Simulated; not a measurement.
**C₂H₇NOSi: a spread of methods and bases**

How do the results and run time of C₂H₇NOSi respond when the settings are drawn wide?

The runs use an electronic-structure code, Gaussian basis; the settings change from run to run.

### Step 1. The geometry

The structure was relaxed beforehand with PBE0-D4 in a triple-zeta def2 set.

SMILES `NC1([SiH3])CO1`, 12 atoms, charge 0, spin multiplicity 1.

Atoms are counted from 1 here; the program's logs count them from 0.

Bond lengths: N1–C2 1.409 Å, N1–H6 1.012 Å, N1–H7 1.013 Å, C2–Si3 1.884 Å, C2–C4 1.461 Å, C2–O5 1.456 Å, Si3–H8 1.484 Å, Si3–H9 1.485 Å, Si3–H10 1.488 Å, C4–O5 1.415 Å, C4–H11 1.090 Å, C4–H12 1.089 Å. Angles: C2–N1–H6 112.1°, C2–N1–H7 112.7°, H6–N1–H7 108.9°, N1–C2–Si3 115.3°, N1–C2–C4 119.4°, N1–C2–O5 118.6°, Si3–C2–C4 119.4°, Si3–C2–O5 113.8°, C4–C2–O5 58.0°, C2–Si3–H8 108.5°, C2–Si3–H9 110.4°, C2–Si3–H10 109.1°, H8–Si3–H9 110.0°, H8–Si3–H10 110.0°, H9–Si3–H10 108.9°, C2–C4–O5 60.8°, C2–C4–H11 118.1°, C2–C4–H12 121.1° and more.

### Step 2. HF/def2-SVPD

This run has atoms shaken by 0.08 Å, high accuracy.

in.yaml

```yaml
crystal:
  periodic: [false, false, false]
  atoms:
    - {symbol: N, position_ang: [-0.778700, 1.088025, 0.298754]}
    - {symbol: C, position_ang: [-0.193239, 0.092179, -0.182507]}
    - {symbol: Si, position_ang: [1.610498, 0.193178, -0.229550]}
    - {symbol: C, position_ang: [-0.827681, -1.277983, 0.292042]}
    - {symbol: O, position_ang: [-0.977302, -0.982184, -1.103651]}
    - {symbol: H, position_ang: [-0.816688, 2.089333, -0.309294]}
    - {symbol: H, position_ang: [-1.986092, 1.124781, 0.319685]}
    - {symbol: H, position_ang: [2.296180, -0.949645, -0.587444]}
    - {symbol: H, position_ang: [2.152686, 0.757606, 1.114824]}
    - {symbol: H, position_ang: [1.829240, 1.257878, -1.223739]}
    - {symbol: H, position_ang: [-1.935013, -1.143322, 0.768952]}
    - {symbol: H, position_ang: [-0.106559, -2.085437, 0.443653]}
basis:
  gaussian: {orbitals: def2-SVPD}
hamiltonian: {xc: {name: HF}}
accuracy: high
output: {forces: true}
```

The run is started by

```bash
dft run in.yaml --threads 4 --pin off --events-out ev --progress --plain --max-ram 10444MiB
```

Log, cut to the lines that bear on the results:

```text
Functional definition: HF
  name "HF"
  cite "Fock, Z. Phys. 61, 126 (1930) doi:10.1007/BF01340294"
  parent pbe
[...]
3366 factors; integrals over basis functions are off by at most 3.8e-9 eV
[...]
mean field -13541.16356700 eV, -497.6285825569 hartree, gradient 2.8e-8 eV, S^2 0.000000; 0 other end points of the search recorded, 0 dependent functions left out
[...]
reference -13541.16356700 eV, -497.6285825569 hartree; 24, 24 occupied and 139, 139 virtual orbitals, 3366 factors
Total energy: -13541.16356700 eV, -497.6285825569 hartree
Atom 0 at    -0.778700     1.088025     0.298754 Å, force   -10.879291    13.183335    -0.295078 eV/Å
Atom 1 at    -0.193239     0.092179    -0.182507 Å, force    -0.923727   -11.989166    -1.176434 eV/Å
Atom 2 at     1.610498     0.193178    -0.229550 Å, force     1.321598     2.963350     0.792829 eV/Å
Atom 3 at    -0.827681    -1.277983     0.292042 Å, force    -1.420725     3.070892    -2.513686 eV/Å
Atom 4 at    -0.977302    -0.982184    -1.103651 Å, force     1.875629     1.944286     1.993055 eV/Å
Atom 5 at    -0.816688     2.089333    -0.309294 Å, force     1.468164    -3.968323     2.058645 eV/Å
Atom 6 at    -1.986092     1.124781     0.319685 Å, force     5.236322    -1.373315     0.550863 eV/Å
Atom 7 at     2.296180    -0.949645    -0.587444 Å, force     0.953118    -2.105732    -0.556134 eV/Å
Atom 8 at     2.152686     0.757606     1.114824 Å, force    -0.586645    -0.645617    -0.945585 eV/Å
Atom 9 at     1.829240     1.257878    -1.223739 Å, force     0.409252     0.189054    -0.245182 eV/Å
Atom 10 at    -1.935013    -1.143322     0.768952 Å, force     3.551724    -1.016744    -0.342257 eV/Å
Atom 11 at    -0.106559    -2.085437     0.443653 Å, force    -1.005420    -0.252019     0.678965 eV/Å
Dipole moment:    -0.080156     0.255857     0.310587 e Å
```

Wall time 3.6 s (4 threads of Intel Xeon 6975P-C, shared host); peak memory 0.8 GiB.

Largest force 17.095 eV/Å, dipole 1.97 D.

### Step 3. PBE-QIDH/6-31G*

Set apart from the defaults: unrestricted orbitals, atoms shaken by 0.08 Å, a point charge of 1.00 e beside it.

in.yaml

```yaml
crystal:
  periodic: [false, false, false]
  atoms:
    - {symbol: N, position_ang: [-1.017607, 1.171465, 0.263044]}
    - {symbol: C, position_ang: [-0.242870, 0.033289, -0.116139]}
    - {symbol: Si, position_ang: [1.607398, 0.338797, -0.159834]}
    - {symbol: C, position_ang: [-0.738425, -1.324948, 0.367689]}
    - {symbol: O, position_ang: [-0.748324, -0.846868, -1.050289]}
    - {symbol: H, position_ang: [-0.881209, 1.974898, -0.328279]}
    - {symbol: H, position_ang: [-2.001640, 1.008992, 0.311884]}
    - {symbol: H, position_ang: [2.166887, -1.053258, -0.680294]}
    - {symbol: H, position_ang: [2.254155, 0.787069, 1.285447]}
    - {symbol: H, position_ang: [1.905076, 1.439774, -1.197212]}
    - {symbol: H, position_ang: [-1.776650, -1.371887, 0.711112]}
    - {symbol: H, position_ang: [-0.162936, -2.144228, 0.575980]}
basis:
  gaussian: {orbitals: "6-31G*", point_charges: [{charge: 1.00, position_ang: [5.904, 0.075, 0.827]}]}
magnetization: {spin_polarized: true, initial_magnetization: 0}
hamiltonian: {xc: {name: PBE-QIDH}}
output: {forces: true}
```

Launched as before.

Log, cut to the lines that bear on the results:

```text
Functional definition: PBE-QIDH
  name "PBE-QIDH"
  cite "Brémond, Sancho-García, Pérez-Jiménez & Adamo, J. Chem. Phys. 141, 031101 (2014) doi:10.1063/1.4890314"
  cite "Perdew, Burke & Ernzerhof, Phys. Rev. Lett. 77, 3865 (1996) doi:10.1103/PhysRevLett.77.3865"
[...]
943 factors; integrals over basis functions are off by at most 9.6e-4 eV
[...]
mean field -13577.75134206 eV, -498.9731584903 hartree, gradient 5.8e-6 eV, S^2 0.000000; 0 other end points of the search recorded, 0 dependent functions left out
9 core orbitals not correlated: weight in the atoms' cores, before any rotation towards them, 1.000 or more for the frozen orbitals, at most 0.000 for the correlated occupied ones
reference -13577.75135171 eV, -498.9731588448 hartree; 15, 15 occupied and 69, 69 virtual orbitals, 943 factors
second order -21.25969484 eV of doubles, -0.00000000 eV of singles
[...]
Atom 2 at     1.607398     0.338797    -0.159834 Å, force     0.957876    -0.266819     0.168852 eV/Å
Atom 3 at    -0.738425    -1.324948     0.367689 Å, force    -2.107779     3.859713    -2.454295 eV/Å
Atom 4 at    -0.748324    -0.846868    -1.050289 Å, force     0.136310    -1.349947     0.224345 eV/Å
Atom 5 at    -0.881209     1.974898    -0.328279 Å, force     0.174599     0.011606    -0.270046 eV/Å
Atom 6 at    -2.001640     1.008992     0.311884 Å, force    -0.561035    -0.423967     0.043813 eV/Å
Atom 7 at     2.166887    -1.053258    -0.680294 Å, force    -0.136785     1.512931     0.704436 eV/Å
Atom 8 at     2.254155     0.787069     1.285447 Å, force    -0.680942    -0.695304    -1.917984 eV/Å
Atom 9 at     1.905076     1.439774    -1.197212 Å, force     0.014696    -0.718040     0.774289 eV/Å
Atom 10 at    -1.776650    -1.371887     0.711112 Å, force     0.537127     0.116431     0.235219 eV/Å
Atom 11 at    -0.162936    -2.144228     0.575980 Å, force     1.779129    -1.904615     0.323554 eV/Å
Dipole moment:    -0.451029     0.049468     0.111511 e Å
```

Run time: 2.7 s. Hardware: 4 threads of Intel Xeon 6975P-C, shared host.

Largest force 5.036 eV/Å, dipole 2.24 D, ⟨S²⟩ 0.000.

### Step 4. wB97/def2-TZVP

This run has coordinates scaled by 0.92.

in.yaml

```yaml
crystal:
  periodic: [false, false, false]
  atoms:
    - {symbol: N, position_ang: [-0.924849, 1.106217, 0.258936]}
    - {symbol: C, position_ang: [-0.252911, 0.040009, -0.046256]}
    - {symbol: Si, position_ang: [1.465708, 0.248771, -0.136015]}
    - {symbol: C, position_ang: [-0.755855, -1.167216, 0.262869]}
    - {symbol: O, position_ang: [-0.746815, -0.782421, -0.980736]}
    - {symbol: H, position_ang: [-0.801493, 1.787056, -0.363444]}
    - {symbol: H, position_ang: [-1.837296, 0.941638, 0.349296]}
    - {symbol: H, position_ang: [2.025014, -0.930957, -0.533913]}
    - {symbol: H, position_ang: [1.964362, 0.615271, 1.082178]}
    - {symbol: H, position_ang: [1.749508, 1.231780, -1.045343]}
    - {symbol: H, position_ang: [-1.660330, -1.205786, 0.693691]}
    - {symbol: H, position_ang: [-0.154203, -1.935146, 0.490018]}
basis:
  gaussian: {orbitals: def2-TZVP}
hamiltonian: {xc: {name: wB97}}
```

Launched as before.

Log, cut to the lines that bear on the results:

```text
Functional definition: wB97
  name "wB97"
  cite "Chai & Head-Gordon, J. Chem. Phys. 128, 084106 (2008) doi:10.1063/1.2834918"
  cite "Becke, J. Chem. Phys. 107, 8554 (1997) doi:10.1063/1.475007"
[...]
  # The coefficients of nought are those of the uniform gas.
[...]
      + integral(e_c_pw_opposite_spin*poly(b97_u_opposite, 1, cos1, cos2, cos3, cos4))
1226 factors; their error is unknown
430 factors; integrals over basis functions are off by at most 1.7e-5 eV
[...]
mean field -13600.06118447 eV, -499.7930300766 hartree, gradient 2.7e-5 eV, S^2 0.000000; 0 other end points of the search recorded, 0 dependent functions left out
reference -13600.06117356 eV, -499.7930296758 hartree; 24, 24 occupied and 179, 179 virtual orbitals, 1226 factors
Total energy: -13600.06117356 eV, -499.7930296758 hartree
```

It took 2.4 s on 4 threads of Intel Xeon 6975P-C, shared host.

### Step 5. B97M-V/ANO-RCC-VTZP

Options: a grid of angular degree 47.

in.yaml

```yaml
crystal:
  periodic: [false, false, false]
  atoms:
    - {symbol: N, position_ang: [-1.005271, 1.202410, 0.281452]}
    - {symbol: C, position_ang: [-0.274903, 0.043488, -0.050278]}
    - {symbol: Si, position_ang: [1.593161, 0.270403, -0.147842]}
    - {symbol: C, position_ang: [-0.821581, -1.268713, 0.285728]}
    - {symbol: O, position_ang: [-0.811755, -0.850458, -1.066017]}
    - {symbol: H, position_ang: [-0.871188, 1.942453, -0.395048]}
    - {symbol: H, position_ang: [-1.997061, 1.023520, 0.379669]}
    - {symbol: H, position_ang: [2.201102, -1.011909, -0.580341]}
    - {symbol: H, position_ang: [2.135176, 0.668773, 1.176281]}
    - {symbol: H, position_ang: [1.901639, 1.338891, -1.136243]}
    - {symbol: H, position_ang: [-1.804707, -1.310637, 0.754012]}
    - {symbol: H, position_ang: [-0.167612, -2.103420, 0.532628]}
basis:
  gaussian: {orbitals: ANO-RCC-VTZP, final_grid: {core_spheres: 20, valence_spheres: 16, degree: 47}}
hamiltonian: {xc: {name: B97M-V}}
output: {forces: true}
```

Same command.

Log, cut to the lines that bear on the results:

```text
Functional definition: B97M-V
  name "B97M-V"
  cite "Mardirossian & Head-Gordon, J. Chem. Phys. 142, 074111 (2015) doi:10.1063/1.4907719"
  cite "Becke, J. Chem. Phys. 107, 8554 (1997) doi:10.1063/1.475007"
  cite "Vydrov & Van Voorhis, J. Chem. Phys. 133, 244103 (2010) doi:10.1063/1.3521275"
  # Of w^i u^j: cxij and so on, Table III.
[...]
  gx(w, u) = cx00 + cx01*u + cx02*u^2 + (cx10 + cx11*u)*w
  gss(w, u) = css00 + css02*u^2 + css10*w + (css32*w^3 + css42*w^4)*u^2
  gos(w, u) = cos00 + cos01*u + cos03*u^3 + cos10*w + cos32*w^3*u^2
[...]
      + integral(e_c_pw_mod_opposite_spin*gos(b97_w_opposite, b97_u_opposite)) + vv10(b, c)
1621 factors; their error is unknown
[...]
mean field -13620.87079866 eV, -500.5577692928 hartree, gradient 4.9e-5 eV, S^2 0.000000; 0 other end points of the search recorded, 0 dependent functions left out
[...]
Atom 2 at     1.593161     0.270403    -0.147842 Å, force    -0.064789    -0.012853    -0.002376 eV/Å
Atom 3 at    -0.821581    -1.268713     0.285728 Å, force     0.010053    -0.010451     0.226867 eV/Å
Atom 4 at    -0.811755    -0.850458    -1.066017 Å, force    -0.069111    -0.096046    -0.251904 eV/Å
Atom 5 at    -0.871188     1.942453    -0.395048 Å, force    -0.071235    -0.176496     0.094291 eV/Å
Atom 6 at    -1.997061     1.023520     0.379669 Å, force     0.179366     0.021797    -0.078753 eV/Å
Atom 7 at     2.201102    -1.011909    -0.580341 Å, force    -0.032001     0.064806     0.024463 eV/Å
Atom 8 at     2.135176     0.668773     1.176281 Å, force    -0.005750    -0.012917    -0.060231 eV/Å
Atom 9 at     1.901639     1.338891    -1.136243 Å, force    -0.001393    -0.037034     0.041736 eV/Å
Atom 10 at    -1.804707    -1.310637     0.754012 Å, force     0.173284     0.007666    -0.098863 eV/Å
Atom 11 at    -0.167612    -2.103420     0.532628 Å, force    -0.134021     0.149151    -0.056306 eV/Å
Dipole moment:    -0.167872     0.073464     0.189006 e Å
```

It took 7 s on 4 threads of Intel Xeon 6975P-C, shared host.

Largest force 0.278 eV/Å, dipole 1.26 D.

### Step 6. PBEsol/pcseg-2

Set apart from the defaults: D3(BJ) dispersion.

in.yaml, as its differences from that of step 5:

```diff
@@ -16,4 +16,3 @@
 basis:
-  gaussian: {orbitals: ANO-RCC-VTZP, final_grid: {core_spheres: 20, valence_spheres: 16, degree: 47}}
-hamiltonian: {xc: {name: B97M-V}}
-output: {forces: true}
+  gaussian: {orbitals: pcseg-2}
+hamiltonian: {xc: {name: PBEsol}, dispersion: d3bj}
```

The command is unchanged.

Log:

```text
Functional definition: PBEsol
  name "PBEsol"
  cite "Perdew et al., Phys. Rev. Lett. 100, 136406 (2008) doi:10.1103/PhysRevLett.100.136406"
  cite "Perdew, Burke & Ernzerhof, Phys. Rev. Lett. 77, 3865 (1996) doi:10.1103/PhysRevLett.77.3865"
  parent pbesol
  exchange = pbesol_x
  correlation = pbesol_c
1248 factors; their error is unknown
mean field evaluation 1: about -13545.1362 eV, gradient 7.4e1 eV
mean field evaluation 2: about -13512.4129 eV, gradient 1.4e2 eV
mean field evaluation 4: about -13556.3117 eV, gradient 1.6e1 eV
mean field evaluation 8: about -13556.7819 eV, gradient 8.0e-2 eV
mean field evaluation 16: about -13556.7083 eV, gradient 8.9e-5 eV
mean field -13556.70830720 eV, -498.1998412225 hartree, gradient 3.5e-5 eV, S^2 0.000000; 0 other end points of the search recorded, 0 dependent functions left out
reference -13556.70836481 eV, -498.1998433397 hartree; 24, 24 occupied and 228, 228 virtual orbitals, 1248 factors
Total energy: -13556.80453346 eV, -498.2033774725 hartree
```

It took 0.95 s on 4 threads of Intel Xeon 6975P-C, shared host.

(Continued in part 2 of 2.)
